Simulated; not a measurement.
# IrRu (R-3m): notebook

One crystal, IrRu, is run at these levels: r2SCAN; tasks: single point, equation of state.

Program: an electronic-structure code. These are calculated values, not measurements. Logs are shortened: lines on timing, memory, paths and dates and some standing lists are left out, and cuts for length are marked.

**1. The structure**

It takes space group R-3m (No. 166, trigonal). The conventional cell has a = 2.696 Å, b = 2.696 Å, c = 13.277 Å, α = 90.00°, β = 90.00°, γ = 120.00°. Ir (site symmetry -3m) is surrounded by 6 Ir at 2.70 Å and 6 Ru at 2.71 Å. Ru (site symmetry -3m) is surrounded by 6 Ru at 2.70 Å and 6 Ir at 2.71 Å.

The cell comes from a database or a generator and needn't be the stable form of this composition.

**2. Single point, r2SCAN, 13.10 Å³/atom (volume scaled by 0.94)**

input.yaml reads:

```yaml
crystal:
  lattice:
    - [1.3206220655, 0.762461505, 4.3354351852]
    - [-1.3206220655, 0.762461505, 4.3354351852]
    - [0.0, -1.52492301, 4.3354351852]
  atoms:
    - { symbol: Ir, position: [0.0, 0.0, 0.0] }
    - { symbol: Ru, position: [0.5, 0.5, 0.5] }
hamiltonian:
  xc: r2scan
  pseudopotentials: { kind: paw }
kpoints:
  mp_grid: { grid: [11, 11, 11] }
scf:
  occupations: { method: fermi_dirac, width: 0.05 }
output:
  forces: true
  stress: true
  eigenvalues: true
```

Potentials or basis: built-in PAW.

Started as:

```sh
$ dft run input.yaml --threads 2 --pin off --max-ram 5632MiB --backend cpu --events-out ev --progress --plain --runs-dir out
```

The program printed:

```text
Warning: RAYON_NUM_THREADS=2 ignored (pool sized by the plan → 2); use --threads N
basis.fft_grid_basis auto: the FFT boxes are laid along the combinations [[1, 0, -1], [0, 1, -1], [0, 0, 1]] of the cell's own vectors, 2.641, 2.641 and 4.596 Å long. The dense box has 20×20×36 points. Along the cell's own vectors, as sized, it would have 36×36×36, 3.24 times as many. Of the 12 symmetry operations that the crystal satisfies within crystal.symmetry.tolerance (time reversal apart; of a slab, those that keep its plane) the dense box along the cell's own vectors carries 12, and the one as laid loses 8 of those. basis.fft_grid_basis: typed keeps the cell's own vectors: state it where this run's energies or levels are differenced outside the engine with another run's, or held beside a run that keeps those vectors.
Engine: dft, x86_64-unknown-linux-gnu
Pseudopotentials: kind: paw
Pseudopotential: Ir, paw, valence charge 17, recommended cutoff 500 eV (meta_gga), Ir.paw
Pseudopotential: Ru, paw, valence charge 16, recommended cutoff 500 eV (meta_gga), Ru.paw
Functional definition: r2SCAN
  parameter k0 = 0.174
  parameter k1 = 0.065
  parameter a1 = 4.9479
  exchange = r2scan_x(k0 = k0, k1 = k1, a1 = a1)
  correlation = r2scan_c
Crystal: 2 atoms, lattice volume = 26.193 Å³
Basis set: ecut = 500 eV, 669 PW (Γ), FFT grids on a1−a3, a2−a3, a3, exchange–correlation on 80×80×144 points (64 copies of the dense FFT grid, shifted against one another)
Bands: 21, of which v1, the nominal top of the filled ones, is band 17 counted from 1 (16 counted from 0)
Symmetry: 12 space group operations
Space group: R-3m (ITA 166), of the structure as read, at distance tolerance 3.0e-5 Å
k-points: 146 of 1331
Non-local potential: Ir, projectors of the file, l = 0: 3, l = 1: 2, l = 2: 2, l = 3: 1
Non-local potential: Ru, projectors of the file, l = 0: 3, l = 1: 2, l = 2: 2, l = 3: 1
PAW form: soft (Blöchl's): semilocal exchange-correlation on the pseudo side does not see the compensation charge
PAW frozen core: Ir, regenerated for the run's functional (the file was generated under x = pbe(κ = 0.804, μ = 0.2195149727645171), c = pbe(β = 0.06672455060314922))
PAW frozen core: Ru, regenerated for the run's functional (the file was generated under x = pbe(κ = 0.804, μ = 0.2195149727645171), c = pbe(β = 0.06672455060314922))
PAW one-centre angular grid: Ir, 590 points (default); XC on 160 Gauss nodes
PAW one-centre angular grid: Ru, 590 points (default); XC on 160 Gauss nodes
Initial density: superposition of atomic densities (neutral atoms: chi_scale 0, normalization atom), corrected by the library's trained network
Initial wavefunctions: pseudopotential atomic-orbital guess
Functional: x = r2scan, c = r2scan; τ floored in thin density (d = 2e-4 eV/Å³)
SCF iter   1: F=—  HF=-17839.318369 eV  |F-HF|=—  |Δ(HF+E_count)|=         —  Δρ=1.77e-2  dr2=1.07e-1  dr2_τ=7.22e-2  ethr=1.77e-3  ⟨swp⟩=5.3  Hψ=12574  notcnv=0
preconditioner: auto → none  [metal: Δε(μ)=0.008 eV  Ē_g=8.752 eV  σ=0.050 eV  W_gap=0.04  n_scr=8 (ndim 8)  ℏωp=29.9 eV  f_vac=0.000  D(μ)=1.46/eV (n_scr^D=16)  sad-step TF]
SCF iter   2: F=—  HF=-17839.351060 eV  |F-HF|=—  |Δ(HF+E_count)|=   3.27e-2  Δρ=9.17e-3  dr2=3.70e-2  dr2_τ=1.16e-2  ethr=3.24e-4  ⟨swp⟩=2.0  Hψ=4805  notcnv=0  defer=6
SCF iter   3: F=—  HF=-17839.350004 eV  |F-HF|=—  |Δ(HF+E_count)|=   1.06e-3  Δρ=5.09e-3  dr2=7.15e-3  dr2_τ=6.43e-4  ethr=1.12e-4  ⟨swp⟩=2.0  Hψ=3645  notcnv=0  defer=6
SCF iter   4: F=—  HF=-17839.349959 eV  |F-HF|=—  |Δ(HF+E_count)|=   4.52e-5  Δρ=1.40e-3  dr2=3.35e-4  dr2_τ=8.68e-5  ethr=2.17e-5  ⟨swp⟩=1.2  Hψ=3301  notcnv=0  defer=6
SCF iter   5: F=—  HF=-17839.350034 eV  |F-HF|=—  |Δ(HF+E_count)|=   7.55e-5  Δρ=4.77e-4  dr2=2.61e-5  dr2_τ=3.98e-6  ethr=1.02e-6  ⟨swp⟩=1.9  Hψ=4768  notcnv=0  defer=6
SCF iter   6: F=—  HF=-17839.350052 eV  |F-HF|=—  |Δ(HF+E_count)|=   1.79e-5  Δρ=1.36e-4  dr2=4.09e-6  dr2_τ=3.08e-7  ethr=7.92e-8  ⟨swp⟩=2.4  Hψ=4744  notcnv=0  defer=6
SCF iter   7: F=—  HF=-17839.350054 eV  |F-HF|=—  |Δ(HF+E_count)|=   2.33e-6  Δρ=2.38e-5  dr2=1.62e-7  dr2_τ=9.62e-9  ethr=1.24e-8  ⟨swp⟩=2.1  Hψ=4820  notcnv=0  defer=6
SCF iter   8: F=-17839.350054 eV  HF=-17839.350054 eV  |F-HF|=1.71e-10  |Δ(HF+E_count)|=   6.04e-8  Δρ=4.34e-6  dr2=5.31e-9  dr2_τ=5.62e-10  ethr=3.03e-10  ⟨swp⟩=4.2  Hψ=10018  notcnv=0
SCF 1 converged in 8 iterations: F = -17839.350054 eV  dr2 = 5.31e-9
SCF converged after 8 iterations
Free energy (F): -17839.350054 eV
Harris-Foulkes:  -17839.350054 eV  (|F-HF|=1.71e-10)
Internal energy: -17839.338054 eV  (E = F + TS)
E sigma→0 (E₀):  -17839.344054 eV
Entropy (-TS):   -0.012001 eV (-6.000 meV/atom)
Fermi energy:    26.244070 eV
--- Per-component energies (eV) ---
  E_band       = -119.034431
  E_kinetic    = 1142.672497
  E_local      = -2198.835670  (includes V_loc(G=0)·N_el)
  E_nonlocal   = 417.576852
  E_hartree    = 776.046913
  E_xc         = -441.714165
  E_vxc        = -603.405100  (∫ρ·V_xc dr)
  E_paw        = -12729.111004  (= ΣΔE_a)
  E_vpaw       = -468.743177  (= ΣTr[D̂ρ^β])
  E_aug_tail   = 0.000063  (compensation charges beyond the density's cutoff)
  E_vtau       = 39.605609  (kinetic-family band-sum trace: ∫τ·v_τ [+ j·A + Jᵃ·Aᵃ] dr)
  E_ewald      = -4805.345691
  E_core_change = -0.627849  (= ΣΔE_core)
  E_smearing   = -0.012001  (= −TS)
  E_closure    = 0.000000  (closes the sum)
  Σ components = -17839.350054   (vs F -17839.350054, Δ=0.00e0)
--- Forces (eV/Å), atoms counted from 1 ---
  atom   1  Ir    -0.00000000     0.00000000    -0.00000000
  atom   2  Ru     0.00000000     0.00000000    -0.00000000
  max |Σ_I F_I| component: 4.21e-29 eV/Å
--- Stress (GPa, compression-positive) ---
       23.995057       0.000000       0.000000
        0.000000      23.995057       0.000000
        0.000000       0.000000      21.589391
  P = ⅓ Tr σ = 23.1932 GPa (231.932 kbar)
--- Band table (eV; the first three rows and the last of 146) ---
  k-point 0: bands = ["-68.7625", "-49.1083", "-25.0605", "-24.6323", "-24.6323", "-18.3434", "-17.7525", "-17.7525", "15.4187", "18.5755", "22.0375", "22.0375", "22.6220", "22.9279", "22.9279", "25.5051", "25.5051", "26.3292", "27.7683", "27.7683", "36.1315"]
  k-point 1: bands = ["-68.7567", "-49.0961", "-25.0477", "-24.7029", "-24.6489", "-18.3369", "-17.8354", "-17.7717", "15.8022", "18.8764", "21.7650", "22.3186", "22.5986", "22.8220", "23.1089", "24.9636", "25.2964", "25.5647", "27.6143", "29.3895", "36.0162"]
  k-point 2: bands = ["-68.7412", "-49.0633", "-25.0133", "-24.8898", "-24.6933", "-18.3195", "-18.0549", "-17.8230", "16.8426", "19.6297", "21.1976", "21.8839", "23.0670", "23.1691", "23.5866", "23.6381", "24.7400", "25.8315", "27.2238", "31.4955", "36.0167"]
  k-point 145: bands = ["-68.7567", "-49.0973", "-25.0090", "-24.7037", "-24.6485", "-18.4029", "-17.8348", "-17.7731", "17.0563", "19.6436", "21.4807", "21.7878", "22.5744", "22.7233", "23.5377", "23.9186", "24.9407", "25.2906", "26.3463", "26.7699", "41.5769"]
```

It took 11 s on 2 threads of AMD EPYC (Zen 3), shared host; peak memory 0.46 GiB.

Results:

```yaml
Free_energy: -17839.3501 eV
Pressure: 23.2 GPa
Band_gap_on_the_k_mesh: none (metal or under the smearing width)
```

Caveat: the PAW data sets come from PBE, with cores solved anew for the run's functional, which leaves a small shift of forces and pressure.

**3. Single point, r2SCAN, 13.38 Å³/atom (volume scaled by 0.96)**

input.yaml, as its differences from that of step 2:

```diff
@@ -2,5 +2,5 @@
   lattice:
-    - [1.3206220655, 0.762461505, 4.3354351852]
-    - [-1.3206220655, 0.762461505, 4.3354351852]
-    - [0.0, -1.52492301, 4.3354351852]
+    - [1.3299225273, 0.7678311292, 4.3659674249]
+    - [-1.3299225273, 0.7678311292, 4.3659674249]
+    - [0.0, -1.5356622583, 4.3659674249]
   atoms:
```

Potentials or basis: built-in PAW.

Started as:

```sh
$ dft run input.yaml --threads 2 --pin off --max-ram 5632MiB --backend cpu --events-out ev --progress --plain --runs-dir out
```

Run time: 12 s. Hardware: 2 threads of AMD EPYC (Zen 3), shared host; peak memory 0.47 GiB.

It converged, with:

| Item | Value |
| --- | --- |
| Free energy | -17839.4141 eV |
| Pressure | 13.8 GPa |
| Band gap on the k mesh | none (metal or under the smearing width) |

Caveat: the PAW data sets come from PBE, with cores solved anew for the run's functional, which leaves a small shift of forces and pressure.

**4. Single point, r2SCAN, 13.65 Å³/atom (volume scaled by 0.98)**

input.yaml, as its differences from that of step 3:

```diff
@@ -2,5 +2,5 @@
   lattice:
-    - [1.3299225273, 0.7678311292, 4.3659674249]
-    - [-1.3299225273, 0.7678311292, 4.3659674249]
-    - [0.0, -1.5356622583, 4.3659674249]
+    - [1.3390946967, 0.7731266836, 4.3960784966]
+    - [-1.3390946967, 0.7731266836, 4.3960784966]
+    - [0.0, -1.5462533672, 4.3960784966]
   atoms:
```

Started as:

```sh
$ dft run input.yaml --threads 2 --pin off --max-ram 5632MiB --backend cpu --events-out ev --progress --plain --runs-dir out
```

Run time: 12 s. Hardware: 2 threads of AMD EPYC (Zen 3), shared host; peak memory 0.47 GiB.

Results (log left out):

| Quantity | Value |
| --- | --- |
| Free energy | -17839.4473 eV |
| Pressure | 5.5 GPa |
| Band gap on the k mesh | none (metal or under the smearing width) |

Caveat: the PAW data sets come from PBE, with cores solved anew for the run's functional, which leaves a small shift of forces and pressure.

**5. Single point, r2SCAN, 13.93 Å³/atom**

input.yaml, as its differences from that of step 4:

```diff
@@ -2,5 +2,5 @@
   lattice:
-    - [1.3390946967, 0.7731266836, 4.3960784966]
-    - [-1.3390946967, 0.7731266836, 4.3960784966]
-    - [0.0, -1.5462533672, 4.3960784966]
+    - [1.3481429083, 0.778350671, 4.4257826307]
+    - [-1.3481429083, 0.778350671, 4.4257826307]
+    - [0.0, -1.556701342, 4.4257826307]
   atoms:
```

Started as:

```sh
$ dft run input.yaml --threads 2 --pin off --max-ram 5632MiB --backend cpu --events-out ev --progress --plain --runs-dir out
```

Run time: 12 s. Hardware: 2 threads of AMD EPYC (Zen 3), shared host; peak memory 0.47 GiB.

Results (log left out):

* Free energy: -17839.4532 eV
* Pressure: -1.9 GPa
* Band gap on the k mesh: none (metal or under the smearing width)

Caveat: the PAW data sets come from PBE, with cores solved anew for the run's functional, which leaves a small shift of forces and pressure.

**6. Single point, r2SCAN, 14.21 Å³/atom (volume scaled by 1.02)**

input.yaml, as its differences from that of step 5:

```diff
@@ -2,5 +2,5 @@
   lattice:
-    - [1.3481429083, 0.778350671, 4.4257826307]
-    - [-1.3481429083, 0.778350671, 4.4257826307]
-    - [0.0, -1.556701342, 4.4257826307]
+    - [1.3570712672, 0.7835054614, 4.4550933036]
+    - [-1.3570712672, 0.7835054614, 4.4550933036]
+    - [0.0, -1.5670109229, 4.4550933036]
   atoms:
```

Potentials or basis: built-in PAW.

Started as:

```sh
$ dft run input.yaml --threads 2 --pin off --max-ram 5632MiB --backend cpu --events-out ev --progress --plain --runs-dir out
```

It took 12 s on 2 threads of AMD EPYC (Zen 3), shared host; peak memory 0.47 GiB.

The run converged. Its results:

```yaml
Free_energy: -17839.4349 eV
Pressure: -8.5 GPa
Band_gap_on_the_k_mesh: none (metal or under the smearing width)
```

Caveat: the PAW data sets come from PBE, with cores solved anew for the run's functional, which leaves a small shift of forces and pressure.

**7. Single point, r2SCAN, 14.49 Å³/atom (volume scaled by 1.04)**

input.yaml, as its differences from that of step 6:

```diff
@@ -2,5 +2,5 @@
   lattice:
-    - [1.3570712672, 0.7835054614, 4.4550933036]
-    - [-1.3570712672, 0.7835054614, 4.4550933036]
-    - [0.0, -1.5670109229, 4.4550933036]
+    - [1.3658836652, 0.7885933018, 4.4840232916]
+    - [-1.3658836652, 0.7885933018, 4.4840232916]
+    - [0.0, -1.5771866036, 4.4840232916]
   atoms:
```

Started as:

```sh
$ dft run input.yaml --threads 2 --pin off --max-ram 5632MiB --backend cpu --events-out ev --progress --plain --runs-dir out
```

Wall time 12 s (2 threads of AMD EPYC (Zen 3), shared host); peak memory 0.47 GiB.

Results (log left out):

```yaml
Free_energy: -17839.3950 eV
Pressure: -14.3 GPa
Band_gap_on_the_k_mesh: none (metal or under the smearing width)
```

Caveat: the PAW data sets come from PBE, with cores solved anew for the run's functional, which leaves a small shift of forces and pressure.

**8. Single point, r2SCAN, 14.77 Å³/atom (volume scaled by 1.06)**

input.yaml, as its differences from that of step 7:

```diff
@@ -2,5 +2,5 @@
   lattice:
-    - [1.3658836652, 0.7885933018, 4.4840232916]
-    - [-1.3658836652, 0.7885933018, 4.4840232916]
-    - [0.0, -1.5771866036, 4.4840232916]
+    - [1.3745837958, 0.7936163245, 4.5125847195]
+    - [-1.3745837958, 0.7936163245, 4.5125847195]
+    - [0.0, -1.587232649, 4.5125847195]
   atoms:
@@ -19 +19,5 @@
   eigenvalues: true
+  write_density: true
+  write_potential: true
+  elf: true
+  volumetric_format: npy
```

Started as:

```sh
$ dft run input.yaml --threads 2 --pin off --max-ram 5632MiB --backend cpu --events-out ev --progress --plain --runs-dir out
```

Run time: 19 s. Hardware: 2 threads of AMD EPYC (Zen 3), shared host; peak memory 0.5 GiB.

Results (log left out):

| Item | Value |
| --- | --- |
| Free energy | -17839.3361 eV |
| Pressure | -19.4 GPa |
| Band gap on the k mesh | none (metal or under the smearing width) |

Caveat: the PAW data sets come from PBE, with cores solved anew for the run's functional, which leaves a small shift of forces and pressure.

**9. Equation of state, r2SCAN**

Potentials or basis: built-in PAW.

No new run: the results of the series are fitted here.

Results:

```
Equilibrium volume                        : 13.86 Å³/atom
Bulk modulus at fixed shape and positions : 358 GPa
Pressure derivative of the bulk modulus   : 5.0
```

Energy against volume, from the lowest point:
| volume (Å³/atom) | energy (meV/atom) |
| --- | --- |
| 13.096 | 51.58 |
| 13.375 | 19.56 |
| 13.654 | 2.95 |
| 13.932 | 0.00 |
| 14.211 | 9.17 |
| 14.490 | 29.10 |
| 14.768 | 58.54 |

Caveat: the cell was scaled at fixed shape and fractional positions, which overstates the stiffness of a crystal with free parameters, most of all of layers and chains; the PAW data sets were made with another functional, which shifts forces and pressure a little. The run has no spin-orbit coupling, so splittings on Ir are missing.
